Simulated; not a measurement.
# SnPt: a trial structure relaxed, part 2 of 3

Where does SnPt go from the start given, CuAu (L1_0) type (P4/mmm, No. 123)?

DFT PBE, scalar-relativistic, plane waves, PAW. Earlier steps stand in the parts before.

**4. A loose first relaxation (candidate A)**

Contents of input.yaml:

```yaml
crystal:
  lattice:
    - [3.3357900234, 0.0, 0.0]
    - [0.0, 3.3357900234, 0.0]
    - [0.0, 0.0, 3.4852778139]
  atoms:
    - { symbol: Sn, position: [0.5, 0.5, 0.5] }
    - { symbol: Pt, position: [0.0, 0.0, 0.0] }
basis:
  ecutwfc: 420
kpoints:
  mp_grid: { grid: [6, 6, 6] }
hamiltonian:
  xc: pbe
scf:
  occupations: { method: gaussian, width: 0.1 }
  lower_state_search: "off"
output:
  forces: true
  stress: true
  eigenvalues: true
relax:
  adjacent_minimum: "off"
  f_tol: 0.04
  max_steps: 70
  cell: { stress_tol: 0.4 }
```

Command:

```console
> dft run input.yaml --threads 1 --pin off --max-ram 2560MiB --backend cpu --events-out ev --progress --plain --runs-dir out
```

The log of the run, cut to the lines that bear on the results:

```text
Warning: RAYON_NUM_THREADS=1 ignored (pool sized by the plan → 1); use --threads N
[...]
Pseudopotentials: kind: paw
Pseudopotential: Sn, paw, valence charge 14, recommended cutoff 420 eV (normal), Sn.paw
Pseudopotential: Pt, paw, valence charge 18, recommended cutoff 420 eV (normal), Pt.paw
Functional definition: PBE
[...]
Crystal: 2 atoms, lattice volume = 38.782 Å³
[...]
--- Relaxed structure (3 steps of the walk, 3 accepted, 1 SCFs on fresh bases) ---
  F+E_penalty+E_count = -18547.60121429 eV   max|allowed force component| = 3.155e-30 eV/Å   (the final SCF, on the basis selected at the relaxed cell)
  cell:  # Å, volume = 38.5477 Å³
    - [3.345409099977596, 8.303712629050935e-35, 0.0]
    - [8.303712629050935e-35, 3.345409099977596, 0.0]
    - [0.0, 0.0, 3.444295641486428]
  atoms:
    - { symbol: Sn, position: [0.5, 0.5, 0.5] }
    - { symbol: Pt, position: [8.043058733543795e-87, 1.80422959298731e-36, 0.0] }
```

Run time: 7.7 s. Hardware: 1 thread of Arm Neoverse V1, shared host; peak memory 0.32 GiB.

The steps of the relaxation:

| step | energy from step 1 (eV/cell) | largest force component (eV/Å) | pressure (GPa) | volume (Å³) |
| --- | --- | --- | --- | --- |
| 1 | 0.0000 | 0.0000 | -0.55 | 38.78 |
| 2 | -0.0008 | 0.0000 | 0.75 | 38.32 |
| 3 | -0.0014 | 0.0000 | 0.07 | 38.55 |
| 4 | -0.0013 | 0.0000 | 0.07 | 38.55 |

Step 1 is the start. Step 4 repeats the geometry before it on a plane-wave basis chosen anew for that cell, so its energy need not be comparable with the rows above.

|  | before | after | change |
| --- | --- | --- | --- |
| a (Å) | 3.336 | 3.345 | +0.3 % |
| b (Å) | 3.336 | 3.345 | +0.3 % |
| c (Å) | 3.485 | 3.444 | -1.2 % |
| volume (Å³/atom) | 19.39 | 19.27 | -0.6 % |
| shortest distance (Å) | 2.933 | 2.926 | -0.2 % |
| space group (0.01 Å) | P4/mmm | P4/mmm | same |

Forces and stress were held to the start's 16 operations: a distortion of lower symmetry was not tested.

**5. Full relaxation (candidate A)**

Contents of input.yaml:

```yaml
crystal:
  lattice:
    - [3.3454091, 0.0, 0.0]
    - [0.0, 3.3454091, 0.0]
    - [0.0, 0.0, 3.4442956415]
  atoms:
    - { symbol: Sn, position: [0.5, 0.5, 0.5] }
    - { symbol: Pt, position: [0.0, 0.0, 0.0] }
basis:
  ecutwfc: 420
kpoints:
  mp_grid: { grid: [16, 16, 16] }
hamiltonian:
  xc: pbe
scf:
  occupations: { method: gaussian, width: 0.1 }
output:
  forces: true
  stress: true
  eigenvalues: true
  write_density: true
  write_potential: true
  elf: true
  volumetric_format: npy
relax:
  adjacent_minimum: "off"
  f_tol: 0.01
  max_steps: 80
  cell: { stress_tol: 0.05 }
```

Command:

```console
> dft run input.yaml --threads 1 --pin off --max-ram 2560MiB --backend cpu --events-out ev --progress --plain --runs-dir out
```

The log of the run:

```text
Warning: RAYON_NUM_THREADS=1 ignored (pool sized by the plan → 1); use --threads N
Engine: dft, aarch64-unknown-linux-gnu
Pseudopotentials: kind: paw
Pseudopotential: Sn, paw, valence charge 14, recommended cutoff 420 eV (normal), Sn.paw
Pseudopotential: Pt, paw, valence charge 18, recommended cutoff 420 eV (normal), Pt.paw
Functional definition: PBE
  parameter kappa = 0.804
  parameter beta = 0.06672455060314922
  exchange = pbe_x(kappa = kappa, mu = beta*pi^2/3)
  correlation = pbe_c(beta = beta)
Crystal: 2 atoms, lattice volume = 38.548 Å³
Basis set: ecut = 420 eV, 747 PW (Γ), exchange–correlation on 48×48×48 points (8 copies of the dense FFT grid, shifted against one another)
Bands: 20, of which v1, the nominal top of the filled ones, is band 16 counted from 1 (15 counted from 0)
Symmetry: 16 space group operations
Space group: P4/mmm (ITA 123), of the structure as read, at distance tolerance 3.4e-5 Å
k-points: 405 of 4096
Non-local potential: Sn, projectors of the file, l = 0: 2, l = 1: 2, l = 2: 2, l = 3: 2
Non-local potential: Pt, projectors of the file, l = 0: 3, l = 1: 2, l = 2: 2, l = 3: 1
PAW form: soft (Blöchl's): semilocal exchange-correlation on the pseudo side does not see the compensation charge
PAW one-centre angular grid: Sn, 590 points (default); XC on 64 Gauss nodes
PAW one-centre angular grid: Pt, 590 points (default); XC on 64 Gauss nodes
Initial density: superposition of atomic densities (neutral atoms: chi_scale 0, normalization atom), corrected by the library's trained network
Initial wavefunctions: pseudopotential atomic-orbital guess
Functional: x = pbe(κ = 0.804, μ = 0.2195149727645171), c = pbe(β = 0.06672455060314922)
SCF iter   1: F=—  HF=-18547.650247 eV  |F-HF|=—  |Δ(HF+E_count)|=         —  Δρ=2.39e-3  dr2=2.03e-3  ethr=1.77e-3  ⟨swp⟩=5.7  Hψ=35781  notcnv=0
preconditioner: auto → Kerker (q_TF=auto, 2.645 Å⁻¹)  [metal: Δε(μ)=0.004 eV  Ē_g=15.967 eV  σ=0.100 eV  W_gap=0.02  n_scr=14 (ndim 8)  ℏωp=29.3 eV  f_vac=0.000  D(μ)=0.96/eV (n_scr^D=6)]
SCF iter   2: F=—  HF=-18547.649559 eV  |F-HF|=—  |Δ(HF+E_count)|=   6.88e-4  Δρ=1.37e-3  dr2=5.22e-4  ethr=6.35e-6  ⟨swp⟩=2.3  Hψ=14570  notcnv=0
SCF iter   3: F=—  HF=-18547.649585 eV  |F-HF|=—  |Δ(HF+E_count)|=   2.68e-5  Δρ=3.56e-4  dr2=5.74e-5  ethr=1.63e-6  ⟨swp⟩=2.4  Hψ=11057  notcnv=0
SCF iter   4: F=—  HF=-18547.649567 eV  |F-HF|=—  |Δ(HF+E_count)|=   1.83e-5  Δρ=9.24e-5  dr2=3.66e-6  ethr=1.79e-7  ⟨swp⟩=2.1  Hψ=9950  notcnv=0
SCF iter   5: F=—  HF=-18547.649566 eV  |F-HF|=—  |Δ(HF+E_count)|=   9.72e-7  Δρ=2.14e-5  dr2=1.49e-7  ethr=1.14e-8  ⟨swp⟩=2.1  Hψ=12481  notcnv=0
SCF iter   6: F=-18547.649566 eV  HF=-18547.649566 eV  |F-HF|=9.71e-10  |Δ(HF+E_count)|=   3.40e-8  Δρ=5.54e-6  dr2=1.04e-8  ethr=3.13e-10  ⟨swp⟩=8.9  Hψ=50588  notcnv=0
SCF 1 converged in 6 iterations: F = -18547.649566 eV  dr2 = 1.04e-8
relax step   1: F+E_penalty+E_count = -18547.64956613 eV  Δ(F+E_penalty+E_count) = +0.000e0 eV  max|allowed force component| = 9.387e-29 eV/Å  Δτ_max = 0.0000 Å  P = +0.218 GPa  Ω = 38.548 Å³  (6 SCF iters, dr2 threshold 1.00e-7 eV, accepted)
Crystal: 2 atoms, lattice volume = 38.731 Å³
Initial density: handed on by an earlier stage of this run
Initial wavefunctions: those handed on with the density
iter 1 solved again at ethr=4.84e-7 eV; its pass at ethr=3.10e-3 eV (dr2=1.55e-4 eV) is discarded
SCF iter   1: F=—  HF=-18547.650308 eV  |F-HF|=—  |Δ(HF+E_count)|=         —  Δρ=8.21e-4  dr2=2.01e-4  ethr=4.84e-7  ⟨swp⟩=2.1  Hψ=49956  notcnv=0
preconditioner: auto → Kerker (q_TF=auto, 2.643 Å⁻¹)  [metal: Δε(μ)=0.011 eV  Ē_g=15.921 eV  σ=0.100 eV  W_gap=0.06  n_scr=18 (ndim 8)  ℏωp=29.2 eV  f_vac=0.000  D(μ)=1.02/eV (n_scr^D=6)]
SCF iter   2: F=—  HF=-18547.650279 eV  |F-HF|=—  |Δ(HF+E_count)|=   2.91e-5  Δρ=4.30e-4  dr2=3.70e-5  ethr=4.84e-7  ⟨swp⟩=1.8  Hψ=9000  notcnv=0
SCF iter   3: F=—  HF=-18547.650275 eV  |F-HF|=—  |Δ(HF+E_count)|=   3.81e-6  Δρ=1.27e-4  dr2=3.38e-6  ethr=1.16e-7  ⟨swp⟩=1.2  Hψ=8239  notcnv=0
SCF iter   4: F=-18547.650276 eV  HF=-18547.650276 eV  |F-HF|=3.93e-9  |Δ(HF+E_count)|=   9.28e-7  Δρ=2.44e-5  dr2=1.91e-7  ethr=6.25e-10  ⟨swp⟩=7.0  Hψ=52331  notcnv=0
the search or the solves at the SCF's close seem to have found levels that the self-consistency loop had missed (the run counts 1). By its estimate they hold under 1e-12 electrons; where the run keeps them, the occupations were computed again with them
SCF 2 converged in 4 iterations: F = -18547.650276 eV  dr2 = 1.91e-7
relax step   2: F+E_penalty+E_count = -18547.65027585 eV  Δ(F+E_penalty+E_count) = -7.097e-4 eV  max|allowed force component| = 3.155e-30 eV/Å  Δτ_max = 0.0000 Å  P = -0.340 GPa  Ω = 38.731 Å³  energy of the carried Pulay correction = -8.976e-5 eV  (4 SCF iters, dr2 threshold 2.00e-7 eV, accepted)
Crystal: 2 atoms, lattice volume = 38.616 Å³
iter 1 solved again at ethr=4.95e-7 eV; its pass at ethr=3.10e-3 eV (dr2=1.58e-4 eV) is discarded
SCF iter   1: F=—  HF=-18547.650744 eV  |F-HF|=—  |Δ(HF+E_count)|=         —  Δρ=6.77e-4  dr2=1.26e-4  ethr=4.95e-7  ⟨swp⟩=2.3  Hψ=50168  notcnv=0
preconditioner: auto → Kerker (q_TF=auto, 2.644 Å⁻¹)  [metal: Δε(μ)=0.005 eV  Ē_g=15.940 eV  σ=0.100 eV  W_gap=0.03  n_scr=18 (ndim 8)  ℏωp=29.3 eV  f_vac=0.000  D(μ)=1.06/eV (n_scr^D=6)]
SCF iter   2: F=—  HF=-18547.650725 eV  |F-HF|=—  |Δ(HF+E_count)|=   1.95e-5  Δρ=3.65e-4  dr2=2.66e-5  ethr=3.93e-7  ⟨swp⟩=1.1  Hψ=8130  notcnv=0
SCF iter   3: F=—  HF=-18547.650725 eV  |F-HF|=—  |Δ(HF+E_count)|=   9.54e-8  Δρ=9.58e-5  dr2=2.02e-6  ethr=8.32e-8  ⟨swp⟩=1.5  Hψ=8738  notcnv=0
SCF iter   4: F=-18547.650725 eV  HF=-18547.650725 eV  |F-HF|=8.69e-9  |Δ(HF+E_count)|=   6.81e-7  Δρ=2.14e-5  dr2=1.55e-7  ethr=6.25e-10  ⟨swp⟩=6.8  Hψ=50703  notcnv=0
SCF 3 converged in 4 iterations: F = -18547.650725 eV  dr2 = 1.55e-7
relax step   3: F+E_penalty+E_count = -18547.65072530 eV  Δ(F+E_penalty+E_count) = -4.495e-4 eV  max|allowed force component| = 1.026e-29 eV/Å  Δτ_max = 0.0000 Å  P = +0.007 GPa  Ω = 38.616 Å³  energy of the carried Pulay correction = -3.890e-5 eV  (4 SCF iters, dr2 threshold 2.00e-7 eV, accepted)
Crystal: 2 atoms, lattice volume = 38.612 Å³
Basis set: ecut = 420 eV, 739 PW (Γ), exchange–correlation on 48×48×48 points (8 copies of the dense FFT grid, shifted against one another)
iter 1 solved again at ethr=2.14e-7 eV; its pass at ethr=3.10e-3 eV (dr2=6.84e-5 eV) is discarded
SCF iter   1: F=—  HF=-18547.650774 eV  |F-HF|=—  |Δ(HF+E_count)|=         —  Δρ=2.91e-4  dr2=1.58e-5  ethr=2.14e-7  ⟨swp⟩=3.0  Hψ=44972  notcnv=0
preconditioner: auto → Kerker (q_TF=auto, 2.644 Å⁻¹)  [metal: Δε(μ)=0.008 eV  Ē_g=15.941 eV  σ=0.100 eV  W_gap=0.04  n_scr=18 (ndim 8)  ℏωp=29.3 eV  f_vac=0.000  D(μ)=1.08/eV (n_scr^D=6)]
SCF iter   2: F=—  HF=-18547.650773 eV  |F-HF|=—  |Δ(HF+E_count)|=   8.42e-7  Δρ=1.71e-4  dr2=5.55e-6  ethr=4.95e-8  ⟨swp⟩=1.0  Hψ=8105  notcnv=0
SCF iter   3: F=—  HF=-18547.650774 eV  |F-HF|=—  |Δ(HF+E_count)|=   1.40e-6  Δρ=2.28e-5  dr2=1.48e-7  ethr=1.73e-8  ⟨swp⟩=2.3  Hψ=11494  notcnv=0
SCF iter   4: F=—  HF=-18547.650774 eV  |F-HF|=—  |Δ(HF+E_count)|=   3.64e-8  Δρ=7.83e-6  dr2=2.79e-8  ethr=4.63e-10  ⟨swp⟩=2.1  Hψ=11437  notcnv=0
SCF iter   5: F=-18547.650774 eV  HF=-18547.650774 eV  |F-HF|=5.24e-10  |Δ(HF+E_count)|=   1.80e-9  Δρ=1.99e-6  dr2=1.46e-9  ethr=3.07e-11  ⟨swp⟩=7.3  Hψ=42133  notcnv=0
SCF 4 converged in 5 iterations: F = -18547.650774 eV  dr2 = 1.46e-9
relax step   4: F+E_penalty+E_count = -18547.65077441 eV  Δ(F+E_penalty+E_count) = -4.910e-5 eV  max|allowed force component| = 4.733e-30 eV/Å  Δτ_max = 0.0000 Å  P = +0.021 GPa  Ω = 38.612 Å³  energy of the carried Pulay correction = -3.827e-5 eV  (5 SCF iters, dr2 threshold 9.81e-9 eV, accepted)
Crystal: 2 atoms, lattice volume = 38.617 Å³
iter 1 solved again at ethr=1.85e-7 eV; its pass at ethr=3.10e-3 eV (dr2=5.93e-5 eV) is discarded
SCF iter   1: F=—  HF=-18547.650789 eV  |F-HF|=—  |Δ(HF+E_count)|=         —  Δρ=2.68e-4  dr2=1.35e-5  ethr=1.85e-7  ⟨swp⟩=3.0  Hψ=44770  notcnv=0
preconditioner: auto → Kerker (q_TF=auto, 2.644 Å⁻¹)  [metal: Δε(μ)=0.008 eV  Ē_g=15.939 eV  σ=0.100 eV  W_gap=0.04  n_scr=18 (ndim 8)  ℏωp=29.3 eV  f_vac=0.000  D(μ)=1.08/eV (n_scr^D=6)]
SCF iter   2: F=—  HF=-18547.650788 eV  |F-HF|=—  |Δ(HF+E_count)|=   7.93e-7  Δρ=1.55e-4  dr2=4.58e-6  ethr=4.23e-8  ⟨swp⟩=1.0  Hψ=8111  notcnv=0
SCF iter   3: F=—  HF=-18547.650786 eV  |F-HF|=—  |Δ(HF+E_count)|=   1.84e-6  Δρ=1.92e-5  dr2=8.39e-8  ethr=1.43e-8  ⟨swp⟩=2.5  Hψ=12353  notcnv=0
SCF iter   4: F=—  HF=-18547.650789 eV  |F-HF|=—  |Δ(HF+E_count)|=   3.09e-6  Δρ=4.39e-6  dr2=7.41e-9  ethr=2.62e-10  ⟨swp⟩=2.1  Hψ=12007  notcnv=0
SCF iter   5: F=—  HF=-18547.650789 eV  |F-HF|=—  |Δ(HF+E_count)|=  2.18e-11  Δρ=1.49e-6  dr2=9.39e-10  ethr=2.32e-11  ⟨swp⟩=2.1  Hψ=10298  notcnv=0
SCF iter   6: F=—  HF=-18547.650789 eV  |F-HF|=—  |Δ(HF+E_count)|=  1.71e-10  Δρ=3.73e-7  dr2=6.48e-11  ethr=2.93e-12  ⟨swp⟩=2.2  Hψ=10939  notcnv=0
SCF iter   7: F=-18547.650789 eV  HF=-18547.650789 eV  |F-HF|=7.28e-12  |Δ(HF+E_count)|=  1.46e-11  Δρ=7.92e-8  dr2=2.13e-12  ethr=1.00e-12  ⟨swp⟩=5.9  Hψ=33194  notcnv=0
SCF 5 converged in 7 iterations: F = -18547.650789 eV  dr2 = 2.13e-12
relax step   5: F+E_penalty+E_count = -18547.65078925 eV  Δ(F+E_penalty+E_count) = -1.484e-5 eV  max|allowed force component| = 9.861e-32 eV/Å  Δτ_max = 0.0000 Å  P = +0.005 GPa  Ω = 38.617 Å³  energy of the carried Pulay correction = -4.211e-5 eV  (7 SCF iters, accepted)
Initial wavefunctions: pseudopotential atomic-orbital guess (no wavefunctions were taken with the density)
iter 1 solved again at ethr=1.37e-8 eV; its pass at ethr=3.10e-3 eV (dr2=4.37e-6 eV) is discarded
SCF iter   1: F=—  HF=-18547.650835 eV  |F-HF|=—  |Δ(HF+E_count)|=         —  Δρ=4.97e-5  dr2=9.00e-8  ethr=1.37e-8  ⟨swp⟩=4.4  Hψ=63061  notcnv=0
preconditioner: auto → Kerker (q_TF=auto, 2.644 Å⁻¹)  [metal: Δε(μ)=0.008 eV  Ē_g=15.939 eV  σ=0.100 eV  W_gap=0.05  n_scr=18 (ndim 8)  ℏωp=29.3 eV  f_vac=0.000  D(μ)=1.08/eV (n_scr^D=6)]
SCF iter   2: F=—  HF=-18547.650834 eV  |F-HF|=—  |Δ(HF+E_count)|=   1.46e-7  Δρ=2.52e-5  dr2=2.19e-8  ethr=2.81e-10  ⟨swp⟩=2.1  Hψ=11535  notcnv=0
SCF iter   3: F=—  HF=-18547.650835 eV  |F-HF|=—  |Δ(HF+E_count)|=   4.22e-7  Δρ=1.85e-6  dr2=4.92e-10  ethr=6.83e-11  ⟨swp⟩=2.0  Hψ=14448  notcnv=0
SCF iter   4: F=—  HF=-18547.650835 eV  |F-HF|=—  |Δ(HF+E_count)|=  7.71e-10  Δρ=4.84e-7  dr2=5.50e-11  ethr=1.54e-12  ⟨swp⟩=2.0  Hψ=10824  notcnv=0
SCF iter   5: F=-18547.650835 eV  HF=-18547.650835 eV  |F-HF|=7.28e-12  |Δ(HF+E_count)|=  7.28e-12  Δρ=6.50e-8  dr2=1.12e-12  ethr=1.00e-12  ⟨swp⟩=6.1  Hψ=34291  notcnv=0
SCF 6 converged in 5 iterations: F = -18547.650835 eV  dr2 = 1.12e-12
relax step   6: F+E_penalty+E_count = -18547.65083489 eV  Δ(F+E_penalty+E_count) = -4.564e-5 eV  max|allowed force component| = 3.155e-30 eV/Å  Δτ_max = 0.0000 Å  P = +0.004 GPa  Ω = 38.617 Å³  stress off target by 9.04e-3 GPa  SCF on the basis re-selected at this cell (its energy is not comparable with the rows above)  (5 SCF iters)
basis re-selected at this cell: Δ(F+E_penalty+E_count) = -4.564e-5 eV, ΔP = -0.001 GPa vs the last step (what re-selecting the basis moved, of the pressure what is left beyond the Pulay correction that the steps carried, after the strain that the cell walked since its last selection, with what the two solves' SCF thresholds leave and, on support functions, any second-order correction that the steps lacked; it is no measure of the basis error at this ecutwfc). This SCF's stress stands 9.04e-3 GPa from its target on what of the cell is left free (relax.cell.stress_tol is 5.00e-2 GPa) and its largest allowed force component is 3.16e-30 eV/Å (relax.f_tol is 1.00e-2 eV/Å): within both
SCF converged after 5 iterations
Free energy (F): -18547.650835 eV
Harris-Foulkes:  -18547.650835 eV  (|F-HF|=7.28e-12)
Internal energy: -18547.645414 eV  (E = F + TS)
E sigma→0 (E₀):  -18547.648124 eV
Entropy (-TS):   -0.005421 eV (-2.711 meV/atom)
Fermi energy:    17.158507 eV
--- Per-component energies (eV) ---
  E_band       = -234.823439
  E_kinetic    = 826.780383
  E_local      = -2421.390541  (includes V_loc(G=0)·N_el)
  E_nonlocal   = 169.114084
  E_hartree    = 1118.687947
  E_xc         = -644.456331
  E_vxc        = -399.155020  (∫ρ·V_xc dr)
  E_paw        = -13592.747419  (= ΣΔE_a)
  E_vpaw       = -647.548386  (= ΣTr[D̂ρ^β])
  E_aug_tail   = 0.000195  (compensation charges beyond the density's cutoff)
  E_ewald      = -4003.633732
  E_smearing   = -0.005421  (= −TS)
  E_closure    = -0.000000  (closes the sum)
  Σ components = -18547.650835   (vs F -18547.650835, Δ=0.00e0)
--- Forces (eV/Å), atoms counted from 1 ---
  atom   1  Sn     0.00000000     0.00000000     0.00000000
  atom   2  Pt     0.00000000     0.00000000     0.00000000
  max |Σ_I F_I| component: 6.31e-30 eV/Å
--- Stress (GPa, compression-positive) ---
        0.009043      -0.000000      -0.000000
       -0.000000       0.009043       0.000000
       -0.000000       0.000000      -0.007441
  P = ⅓ Tr σ = 0.0035 GPa (0.035 kbar)
--- Band table (eV; the first three rows and the last of 405) ---
  k-point 0: bands = ["-81.0639", "-35.3169", "-35.3166", "-35.3166", "-4.6412", "-4.6393", "-4.4873", "-4.4873", "-4.4871", "5.4865", "12.9672", "12.9692", "14.8291", "14.8291", "14.8355", "19.1247", "19.1735", "19.1735", "21.6654", "26.2799"]
  k-point 1: bands = ["-81.0639", "-35.3178", "-35.3165", "-35.3165", "-4.6407", "-4.6339", "-4.4888", "-4.4888", "-4.4868", "5.5451", "12.9710", "12.9744", "14.7602", "14.7602", "14.8352", "18.5883", "19.3093", "19.3093", "22.1065", "26.2159"]
  k-point 2: bands = ["-81.0638", "-35.3205", "-35.3164", "-35.3164", "-4.6394", "-4.6185", "-4.4930", "-4.4930", "-4.4859", "5.7201", "12.9523", "12.9949", "14.5801", "14.5801", "14.8345", "17.5898", "19.6905", "19.6905", "22.8060", "26.0095"]
  k-point 404: bands = ["-81.0625", "-35.3373", "-35.3373", "-35.3369", "-4.5775", "-4.5766", "-4.5766", "-4.4087", "-4.4081", "11.5806", "11.5806", "11.5815", "13.2684", "15.6679", "15.6764", "19.3374", "19.3374", "19.3374", "19.3431", "20.6501"]
--- Relaxed structure (5 steps of the walk, 5 accepted, 1 SCFs on fresh bases) ---
  F+E_penalty+E_count = -18547.65083489 eV   max|allowed force component| = 3.155e-30 eV/Å   (the final SCF, on the basis selected at the relaxed cell)
  cell:  # Å, volume = 38.6170 Å³
    - [3.377847265714301, -5.7219581571807965e-34, 3.719272802167518e-33]
    - [-5.7219581571807965e-34, 3.377847265714301, 5.572948830170879e-34]
    - [3.829210335457949e-33, 5.73767894816215e-34, 3.384527515825552]
  atoms:
    - { symbol: Sn, position: [0.5, 0.5, 0.5] }
    - { symbol: Pt, position: [-1.788500618858675e-36, -1.6219486948235057e-35, -3.284890237162447e-37] }
```

Run time: 1.7 min. Hardware: 1 thread of Arm Neoverse V1, shared host; peak memory 0.55 GiB.

Step by step:

```
step  E - E(step 1) (eV/cell)  largest force component (eV/Å)  pressure (GPa)  volume (Å³)
   1                   0.0000                          0.0000            0.22        38.55
   2                  -0.0007                          0.0000           -0.34        38.73
   3                  -0.0012                          0.0000            0.01        38.62
   4                  -0.0012                          0.0000            0.02        38.61
   5                  -0.0012                          0.0000            0.00        38.62
   6                  -0.0013                          0.0000            0.00        38.62
```

Step 1 is the start. Step 6 repeats the geometry before it on a plane-wave basis chosen anew for that cell, so its energy need not be comparable with the rows above.

|  | before | after | change |
| --- | --- | --- | --- |
| a (Å) | 3.345 | 3.378 | +1.0 % |
| b (Å) | 3.345 | 3.378 | +1.0 % |
| c (Å) | 3.444 | 3.385 | -1.7 % |
| volume (Å³/atom) | 19.27 | 19.31 | +0.2 % |
| shortest distance (Å) | 2.926 | 2.927 | 0.0 % |
| space group (0.01 Å) | P4/mmm | Pm-3m | changed |

The run keeps the 16 symmetry operations of the start, so it could not have lowered the symmetry.

Density in a lattice plane of the grid's cell (edges 3.38 and 3.38 Å, at 0.500 of the third edge), which holds Sn.

Ten even steps from '0' (0.13 e/Å³) to '9' (14.42 e/Å³):
```
000000000000000000000000
000000000000000000000000
000000000000000000000000
000000000000000000000000
000000000000000000000000
000000000011111000000000
000000000123332100000000
000000001245654210000000
000000012468886421000000
000000012479997421000000
000000012468886421000000
000000001245654210000000
000000000123332100000000
000000000011111000000000
000000000000000000000000
000000000000000000000000
000000000000000000000000
000000000000000000000000
000000000000000000000000
000000000000000000000000
```
Columns run along the first of these edges and rows up along the second, over one cell in 24 and 20 even steps from the bottom left corner. Atoms in the plane (fractional): Sn at (0.50, 0.50).

ELF in the same plane.

Ten even steps from ' ' (0.00) to '@' (0.30):
```
************######**************######**********
********####%%%%%%##############%%%%%%####******
******##%%%%@@@@%%%%%%%%%%%%%%%%%%@@@@%%%%##****
****##%%%%@@@@@@@@@@@@@@@@@@@@@@@@@@@@@@%%%%##**
**####%%@@@@@@@@@@@@@@@@@@@@@@@@@@@@@@@@@@%%####
**####%%@@@@@@@@@@@@%%######%%@@@@@@@@@@@@%%####
****##%%%%@@@@@@%%**==--::--==**%%@@@@@@%%%%##**
****##%%%%@@@@@@**--..      ..--**@@@@@@%%%%##**
++**##%%%%@@@@%%==::          ::==%%@@@@%%%%##**
++**##%%%%@@@@##==..          ..==##@@@@%%%%##**
++**##%%%%@@@@%%==::          ::==%%@@@@%%%%##**
****##%%%%@@@@@@**--..      ..--**@@@@@@%%%%##**
****##%%%%@@@@@@%%**==--::--==**%%@@@@@@%%%%##**
**####%%@@@@@@@@@@@@%%######%%@@@@@@@@@@@@%%####
**####%%@@@@@@@@@@@@@@@@@@@@@@@@@@@@@@@@@@%%####
****##%%%%@@@@@@@@@@@@@@@@@@@@@@@@@@@@@@%%%%##**
******##%%%%@@@@%%%%%%%%%%%%%%%%%%@@@@%%%%##****
********####%%%%%%##############%%%%%%####******
************######**************######**********
++******************++++++++++******************
```
Columns run along the first of these edges and rows up along the second, over one cell in 24 and 20 even steps from the bottom left corner. Atoms in the plane (fractional): Sn at (0.50, 0.50).

Both are smooth fields of the valence electrons: close to the nuclei they are not physical.

[end of part 2 of 3]
